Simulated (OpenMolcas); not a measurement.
# Er³⁺ among point charges: CASSCF levels and susceptibility

How does a field of 4 point charges split the states of Er³⁺, and what χT follows?

Program: OpenMolcas 26.06. Level of theory: state-averaged CASSCF, spin-orbit coupling by RASSI with atomic mean-field integrals. These are calculated values, not measurements, unless marked.

### Step 1. Starting point

* Species: Er³⁺ (erbium, Z = 68, 65 electrons)
* Basis: ANO-RCC-VDZP [7s6p4d2f1g], 68 functions
* Scalar Hamiltonian: DKH2, point nucleus
* Inactive shells: 1s 2s 2p 3s 3p 3d 4s 4p 4d 5s 5p
* Active space: 11 electrons in 7 orbitals (4f)
* Some configurations of this space: 4f11
* Orbitals: optimised for the highest spin of each parity, averaged over all roots

The outer shells:

4f11
```
4f [↑↓][↑↓][↑↓][↑↓][↑ ][↑ ][↑ ]
```

The ion sits among 4 point charges of -2 e arranged as a tetrahedron (Td), 2.3 Å from the ion.

The work runs as a chain of OpenMolcas steps in one folder; each step below is one input file. Labels, J, g values, rates, χT and fits are worked out afterwards by a script from the matrices that RASSI stores.

### Step 2. Basis and integrals

a.inp reads:

```
&GATEWAY
Coord
1

Er 0.0 0.0 0.0
Basis=ANO-RCC-VDZP
Group=NoSym
NoMove
AngMom=0.0 0.0 0.0
AMFI
XField
4 Angstrom 0
1.327906 1.327906 1.327906 -2.000000
1.327906 -1.327906 -1.327906 -2.000000
-1.327906 1.327906 -1.327906 -2.000000
-1.327906 -1.327906 1.327906 -2.000000
&SEWARD
```

Started as:

```console
$ OMP_NUM_THREADS=1 MOLCAS_MEM=2252 MOLCAS_PROJECT=a pymolcas a.inp > a.log
```

What it wrote:

```text
Basis set label: ER.ANO-RCC...7S6P4D2F1G.

      Electronic valence basis set:
      ------------------
      Associated Effective Charge  68.000000 au
      Associated Actual Charge     68.000000 au
      Nuclear Model: Point charge

      Shell  nPrim  nBasis  Cartesian Spherical Contaminant
         s      25       7        X
         p      22       6        X
         d      15       4                 X
         f      11       2                 X
         g       4       1                 X
                  Relativistic Douglas-Kroll-Hess integrals:
                    - DKH order of Hamiltonian: 2
                    - DKH order of Properties : 0
                  Atomic mean-field integrals
```

### Step 3. Reference wave functions, quartets, 35 roots

a.inp reads:

```
&RASSCF
FileOrb=start.orb
Symmetry=1
Spin=4
nActEl=11 0 0
Inactive=27
Ras2=7
CIRoot=35 35 1
SDav=35
CIMx=300
Iter=120 100
PrWF=0.3
OrbListing=Nothing
MaxOrb=0
>>> COPY $Project.JobIph JOB001
```

start.orb holds the contracted functions of the basis, ordered by shell, or the orbitals of the step before.

What it wrote, shortened:

```text
[...]
      Number of active orbitals                  7
[...]
      Spin quantum number                      1.5
[...]
      Active orbitals                            7
[...]
      Number of CSFs                            35
      Number of root(s) required                35
[...]
      Convergence after 10 iterations
[...]
      Natural orbitals and occupation numbers for root  1
      sym 1:   1.650918   1.268766   1.774831   1.261559   1.830477   1.499533   1.713916
      Natural orbitals and occupation numbers for root  2
      sym 1:   1.803675   1.619421   1.442319   1.922723   1.371505   1.268766   1.571592
      Natural orbitals and occupation numbers for root  3
      sym 1:   1.424178   1.572435   1.837721   1.172140   1.888897   1.629998   1.474631
::    RASSCF root number  1 Total energy: -13078.47435826
::    RASSCF root number  2 Total energy: -13078.47435826
::    RASSCF root number  3 Total energy: -13078.47430359
[...]
::    RASSCF root number 27 Total energy: -13078.34361371
::    RASSCF root number 28 Total energy: -13078.34361371
::    RASSCF root number 29 Total energy: -13078.34361371
::    RASSCF root number 30 Total energy: -13078.34326341
```

### Step 4. Reference wave functions, doublets, 112 roots

a.inp reads:

```
&RASSCF
FileOrb=start.orb
Symmetry=1
Spin=2
nActEl=11 0 0
Inactive=27
Ras2=7
CIRoot=112 112 1
SDav=112
CIMx=300
Iter=120 100
PrWF=0.3
OrbListing=Nothing
MaxOrb=0
CIOnly
>>> COPY $Project.JobIph JOB002
```

What it wrote, shortened:

```text
[...]
      Number of active orbitals                  7
[...]
      Spin quantum number                      0.5
[...]
      Active orbitals                            7
[...]
      Number of CSFs                           112
      Number of root(s) required               112
[...]
      Natural orbitals and occupation numbers for root  1
      sym 1:   1.555868   1.575327   1.521381   1.593945   1.582120   1.580337   1.591022
      Natural orbitals and occupation numbers for root  2
      sym 1:   1.579688   1.580438   1.591967   1.520643   1.592549   1.557047   1.577669
      Natural orbitals and occupation numbers for root  3
      sym 1:   1.591658   1.577107   1.580066   1.592898   1.520872   1.580861   1.556537
::    RASSCF root number  1 Total energy: -13078.39274900
::    RASSCF root number  2 Total energy: -13078.39274900
::    RASSCF root number  3 Total energy: -13078.39274900
[...]
::    RASSCF root number 27 Total energy: -13078.35126919
::    RASSCF root number 28 Total energy: -13078.35108748
::    RASSCF root number 29 Total energy: -13078.35108748
::    RASSCF root number 30 Total energy: -13078.35108748
```

CIOnly: the orbitals of an earlier block are kept, and only the CI is solved.

### Step 5. RASSI: spin-orbit coupling between the states

a.inp reads:

```
&RASSI
NrOfJobIphs=2 30 73
1 2 3 4 5 6 7 8 9 10 11 12 13 14 15 16 17 18 19 20 21 22 23 24 25 26 27
28 29 30
1 2 3 4 5 6 7 8 9 10 11 12 13 14 15 16 17 18 19 20 21 22 23 24 25 26 27
28 29 30 31 32 33 34 35 36 37 38 39 40 41 42 43 44 45 46 47 48 49 50 51
52 53 54 55 56 57 58 59 60 61 62 63 64 65 66 67 68 69 70 71 72 73
IphNames
JOB001
JOB002
EJob
SpinOrbit
DIPRint=1.0
SOCoupling=1000.0
Subsets=2
Property=9
'ANGMOM' 1 'ANGMOM' 2 'ANGMOM' 3 'MLTPL  1' 1 'MLTPL  1' 2 'MLTPL  1' 3
'AMFI' 1 'AMFI' 2 'AMFI' 3
SOProperty=3
'ANGMOM' 1 'ANGMOM' 2 'ANGMOM' 3
```

Started as:

```console
$ OMP_NUM_THREADS=1 MOLCAS_MEM=2252 MOLCAS_PROJECT=a pymolcas a.inp > a.log
```

What it wrote, shortened:

```text
SPIN-FREE ENERGIES:
  (Shifted by EMIN (a.u.) =     -13078.4743582577)
 SF State       Relative EMIN(au)   Rel lowest level(eV)    D:o, cm**(-1)      L_eff
     1             0.0000000000        0.0000000000              0.0000         6.0
     2             0.0000000000        0.0000000000              0.0000         6.0
     3             0.0000546712        0.0014876791             11.9989         6.0
     4             0.0000546712        0.0014876791             11.9989         6.0
     5             0.0000546712        0.0014876791             11.9989         6.0
     6             0.0002996356        0.0081534998             65.7624         6.0
     7             0.0005809373        0.0158081094            127.5010         6.0
     8             0.0005809373        0.0158081094            127.5010         6.0
     9             0.0005809373        0.0158081094            127.5010         6.0
    10             0.0007041262        0.0191602502            154.5378         6.0
[...]
Eigenvalues of complex Hamiltonian:
   -----------------------------------
  (Shifted by EMIN (a.u.) =     -13078.4743582577)
 SO State       Relative EMIN(au)   Rel lowest level(eV)    D:o, cm**(-1)     J-value
     1            -0.0370254872        0.0000000000              0.0000         6.0
     2            -0.0370254872        0.0000000000              0.0000         6.0
     3            -0.0369720466        0.0014541908             11.7288         5.7
     4            -0.0369720466        0.0014541908             11.7288         5.8
     5            -0.0369720466        0.0014541908             11.7288         6.5
     6            -0.0369720466        0.0014541908             11.7288         6.1
     7            -0.0367036056        0.0087588426             70.6448         6.0
     8            -0.0367036056        0.0087588426             70.6448         6.0
     9            -0.0364825373        0.0147744182            119.1637         6.4
    10            -0.0364825373        0.0147744182            119.1637         6.4
    11            -0.0364825373        0.0147744181            119.1637         5.6
[...]
```

These steps: 47 s of run time, 1 thread of Arm Neoverse N1, shared host.

Spin-free states, with their symmetry labels:

```
state  degeneracy  E (cm-1)  free-ion L (%)
   4E           2         0         I (100)
  4T1           3        12         I (100)
  4A1           1        66         I (100)
  4T1           3       128         I (100)
  4T2           3       155         I (100)
  4A2           1       177         I (100)
  2T2           3     17911         H (100)
   2E           2     17912         H (100)
  2T1           3     17923         H (100)
  2T2           3     17924         H (100)
  4T2           3     18166         F (100)
  4A2           1     18230         S (100)
  4T1           3     18250         F (100)
  4A1           1     18385         F (100)
  2T1           3     23794         G (100)
   2E           2     23833         G (100)
  2T2           3     23850         G (100)
  2A2           1     23872         G (100)
  2T2           3     26900         K (100)
  2T1           3     26915         K (100)
  2A1           1     27015         K (100)
  2T1           3     27055         K (100)
   2E           2     27075         K (100)
  2T2           3     27104         K (100)
```

With spin-orbit coupling:

| E (cm-1) | Degeneracy | Label | 2S+1 | J | abs mJ (%) | g |
| --- | --- | --- | --- | --- | --- | --- |
| 0.0 | 2 | Γ7 | 4 | 7.50 | 1/2 (52) | 5.99 5.99 5.99 |
| 11.7 | 4 | Γ8 | 4 | 7.50 | 3/2 (32) |  |
| 70.6 | 2 | Γ6 | 4 | 7.50 | 13/2 (40) | 6.79 6.79 6.79 |
| 119.2 | 4 | Γ8 | 4 | 7.50 | 7/2 (39) |  |
| 148.4 | 4 | Γ8 | 4 | 7.50 | 11/2 (40) |  |
| 6679 | 4 | Γ8 | 4 | 6.50 | 1/2 (43) |  |
| 6692 | 2 | Γ6 | 4 | 6.50 | 3/2 (55) | 2.27 2.27 2.27 |
| 6748 | 2 | Γ6 | 4 | 6.50 | 5/2 (54) | 1.53 1.53 1.53 |
| 6768 | 4 | Γ8 | 4 | 6.50 | 7/2 (36) |  |
| 6786 | 2 | Γ7 | 4 | 6.50 | 9/2 (69) | 5.52 5.52 5.52 |
| 10770 | 4 | Γ8 | 4 | 5.50 | 1/2 (43) |  |
| 10788 | 2 | Γ6 | 4 | 5.50 | 3/2 (46) | 3.59 3.59 3.59 |
| 10826 | 4 | Γ8 | 4 | 5.50 | 9/2 (39) |  |
| 10837 | 2 | Γ7 | 4 | 5.50 | 7/2 (73) | 3.58 3.58 3.58 |
| 13492 | 2 | Γ7 | 4 | 4.50 | 1/2 (58) | 2.90 2.90 2.90 |
| 13537 | 4 | Γ8 | 4 | 4.50 | 3/2 (41) |  |
| 13593 | 4 | Γ8 | 4 | 4.50 | 7/2 (44) |  |
| 19020 | 2 | Γ7 | 4 | 4.50 | 1/2 (58) | 4.45 4.45 4.45 |
| 19038 | 4 | Γ8 | 4 | 4.50 | 3/2 (37) |  |
| 19089 | 4 | Γ8 | 4 | 4.50 | 7/2 (46) |  |
| 22844 | 2 | Γ7 | 2 | 5.50 | 7/2 (73) | 4.03 4.03 4.03 |
| 22850 | 4 | Γ8 | 2 | 5.50 | 9/2 (41) |  |
| 22880 | 2 | Γ6 | 2 | 5.50 | 3/2 (46) | 4.03 4.03 4.03 |
| 22881 | 4 | Γ8 | 2 | 5.48 | 1/2 (44) |  |

The table of states holds 24 of 44 computed; the rest, higher up, is left out. Principal g values are given for doublets only; a zero marks a field direction without first-order Zeeman splitting.

Powder χT (cm³ K/mol): 5.18 at 2 K, 7.62 at 5 K, 9.47 at 10 K, 10.31 at 20 K, 10.93 at 50 K, 11.24 at 100 K, 11.34 at 150 K, 11.38 at 200 K, 11.40 at 250 K, 11.41 at 300 K.

Stevens parameters of the J = 15/2 multiplet, 148 cm⁻¹ wide (cm⁻¹): B40 = -4.354e-03, B44 = -2.177e-02, B60 = 3.404e-06, B64 = -7.148e-05.

Orbitals of the lowest block (energies include the constant potential of the surroundings):

```csv
shell,space,energy (hartree),mean occupation,⟨r²⟩ (bohr²)
1s,inactive,-2119.3036,2.000,0.000535
2s,inactive,-360.4370,2.000,0.00875
2p,inactive,-319.4854,6.000,0.00712
3s,inactive,-82.3428,2.000,0.0577
3p,inactive,-69.5591,6.000,0.0580
3d,inactive,-53.0933,10.000,0.0487
4s,inactive,-16.7691,2.000,0.292
4p,inactive,-12.4471,6.000,0.329
4d,inactive,-6.4443,10.000,0.396
4f,RAS2,,11.000,0.737
5s,inactive,-1.6143,2.000,1.78
5p,inactive,-0.4605,6.000,2.37
```

### Step 6. Summary of results

```
                                            quantity                            value
                                              method                           CASSCF
                              spin-free ground state   4E, 2-fold in its orbital part
first state of the same spin within the active space                   4T1 at 12 cm⁻¹
                                        lowest level  2-fold Γ7, g = 5.99, 5.99, 5.99
                                          next level                        11.7 cm⁻¹
                                         χT at 300 K                  11.41 cm³ K/mol
                           effective moment at 300 K                          9.55 μB
```

In words: The spin-free ground state (4E) comes to 100 % from free-ion I terms and keeps the highest spin of the shell. The doublets rest on orbitals optimised for another spin in at least one step, which raises them against the optimised states. Not all states of the active space went into the spin-orbit step. High states of lower spin are left out of the spin-orbit mixing, and CASSCF puts spin-flip levels too high. Point charges carry no covalency, so the field is a model and not that of real ligands.
